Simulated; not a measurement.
# Ti3O4: the cost of one run

Method: DFT PBE, scalar-relativistic, plane waves, PAW.

## Step 1: The system as given

It takes space group Cmmm (No. 65, orthorhombic). Conventional cell: a = 5.840 Å, b = 8.143 Å, c = 3.014 Å, α = 90.00°, β = 90.00°, γ = 90.00°. Ti (site symmetry mmm) has 6 O at 2.04 to 2.09 Å in its first shell of neighbours. Ti (site symmetry 2/m) is surrounded by 6 O at 2.04 to 2.10 Å. O (site symmetry 2mm) is surrounded by 4 Ti at 2.04 Å. O (site symmetry m2m) is surrounded by 5 Ti at 2.09 to 2.10 Å.

As a file:

```cif
data_structure
_symmetry_space_group_name_H-M 'Cmmm'
_symmetry_Int_Tables_number 65
_cell_length_a 5.8405
_cell_length_b 8.1432
_cell_length_c 3.0142
_cell_angle_alpha 90.000
_cell_angle_beta 90.000
_cell_angle_gamma 90.000
_cell_volume 143.35
loop_
_atom_site_label
_atom_site_type_symbol
_atom_site_symmetry_multiplicity
_atom_site_Wyckoff_symbol
_atom_site_fract_x
_atom_site_fract_y
_atom_site_fract_z
_atom_site_occupancy
Ti1 Ti 2 d 0.00000 0.00000 0.50000 1
Ti2 Ti 4 e 0.25000 0.75000 0.00000 1
O1 O 4 g 0.76500 0.00000 0.00000 1
O2 O 4 j 0.50000 0.24287 0.50000 1
```

The runs take a perfect supercell of 63 atoms; the defect goes to fractional position (0.177, 0.588, 0.000).

## Step 2: The perfect supercell

input.yaml reads:

```yaml
crystal:
  lattice:
    - [8.760714, -4.07158, 0.0]
    - [0.0, 8.14316, 0.0]
    - [0.0, 0.0, 9.042521]
  atoms:
    - { symbol: Ti, position: [0.0, 0.0, 0.166667] }
    - { symbol: Ti, position: [0.0, 0.0, 0.5] }
    - { symbol: Ti, position: [0.0, 0.0, 0.833333] }
    - { symbol: Ti, position: [0.333333, 0.666667, 0.166667] }
    - { symbol: Ti, position: [0.333333, 0.666667, 0.5] }
    - { symbol: Ti, position: [0.333333, 0.666667, 0.833333] }
    - { symbol: Ti, position: [0.666667, 0.333333, 0.166667] }
    - { symbol: Ti, position: [0.666667, 0.333333, 0.5] }
    - { symbol: Ti, position: [0.666667, 0.333333, 0.833333] }
    - { symbol: Ti, position: [0.166667, 0.833333, 0.0] }
    - { symbol: Ti, position: [0.166667, 0.833333, 0.333333] }
    - { symbol: Ti, position: [0.166667, 0.833333, 0.666667] }
    - { symbol: Ti, position: [0.5, 0.5, 0.0] }
    - { symbol: Ti, position: [0.5, 0.5, 0.333333] }
    - { symbol: Ti, position: [0.5, 0.5, 0.666667] }
    - { symbol: Ti, position: [0.833333, 0.166667, 0.0] }
    - { symbol: Ti, position: [0.833333, 0.166667, 0.333333] }
    - { symbol: Ti, position: [0.833333, 0.166667, 0.666667] }
    - { symbol: Ti, position: [0.166667, 0.333333, 0.0] }
    - { symbol: Ti, position: [0.166667, 0.333333, 0.333333] }
    - { symbol: Ti, position: [0.166667, 0.333333, 0.666667] }
    - { symbol: Ti, position: [0.5, 0.0, 0.0] }
    - { symbol: Ti, position: [0.5, 0.0, 0.333333] }
    - { symbol: Ti, position: [0.5, 0.0, 0.666667] }
    - { symbol: Ti, position: [0.833333, 0.666667, 0.0] }
    - { symbol: Ti, position: [0.833333, 0.666667, 0.333333] }
    - { symbol: Ti, position: [0.833333, 0.666667, 0.666667] }
    - { symbol: O, position: [0.176667, 0.588334, 0.0] }
    - { symbol: O, position: [0.176667, 0.588334, 0.333333] }
    - { symbol: O, position: [0.176667, 0.588334, 0.666667] }
    - { symbol: O, position: [0.510001, 0.255, 0.0] }
    - { symbol: O, position: [0.510001, 0.255, 0.333333] }
    - { symbol: O, position: [0.510001, 0.255, 0.666667] }
    - { symbol: O, position: [0.843334, 0.921667, 0.0] }
    - { symbol: O, position: [0.843334, 0.921667, 0.333333] }
    - { symbol: O, position: [0.843334, 0.921667, 0.666667] }
    - { symbol: O, position: [0.0, 0.742866, 0.166667] }
    - { symbol: O, position: [0.0, 0.742866, 0.5] }
    - { symbol: O, position: [0.0, 0.742866, 0.833333] }
    - { symbol: O, position: [0.333333, 0.409533, 0.166667] }
    - { symbol: O, position: [0.333333, 0.409533, 0.5] }
    - { symbol: O, position: [0.333333, 0.409533, 0.833333] }
    - { symbol: O, position: [0.666667, 0.076199, 0.166667] }
    - { symbol: O, position: [0.666667, 0.076199, 0.5] }
    - { symbol: O, position: [0.666667, 0.076199, 0.833333] }
    - { symbol: O, position: [0.156666, 0.078333, 0.0] }
    - { symbol: O, position: [0.156666, 0.078333, 0.333333] }
    - { symbol: O, position: [0.156666, 0.078333, 0.666667] }
    - { symbol: O, position: [0.489999, 0.745, 0.0] }
    - { symbol: O, position: [0.489999, 0.745, 0.333333] }
    - { symbol: O, position: [0.489999, 0.745, 0.666667] }
    - { symbol: O, position: [0.823333, 0.411666, 0.0] }
    - { symbol: O, position: [0.823333, 0.411666, 0.333333] }
    - { symbol: O, position: [0.823333, 0.411666, 0.666667] }
    - { symbol: O, position: [0.0, 0.257134, 0.166667] }
    - { symbol: O, position: [0.0, 0.257134, 0.5] }
    - { symbol: O, position: [0.0, 0.257134, 0.833333] }
    - { symbol: O, position: [0.333333, 0.923801, 0.166667] }
    - { symbol: O, position: [0.333333, 0.923801, 0.5] }
    - { symbol: O, position: [0.333333, 0.923801, 0.833333] }
    - { symbol: O, position: [0.666667, 0.590467, 0.166667] }
    - { symbol: O, position: [0.666667, 0.590467, 0.5] }
    - { symbol: O, position: [0.666667, 0.590467, 0.833333] }
basis:
  ecutwfc: 420
  fft_grid_basis: typed
kpoints:
  mp_grid: { grid: [2, 2, 1] }
hamiltonian:
  xc: pbe
  pseudopotentials: { kind: paw }
scf:
  occupations: { method: gaussian, width: 0.05 }
output:
  forces: true
  stress: false
  eigenvalues: true
  bader: false
  write_density: true
  volumetric_format: npy
```

Run with:

```sh
$ dft run input.yaml --threads 8 --pin off --max-ram 16384MiB --backend cpu --events-out ev --progress --plain --runs-dir out
```

**Question.** How long does this run take on 8 threads of Arm Neoverse V2, shared host, and how much memory does it need?

About 8.3 s, with a peak of 3.2 GiB.
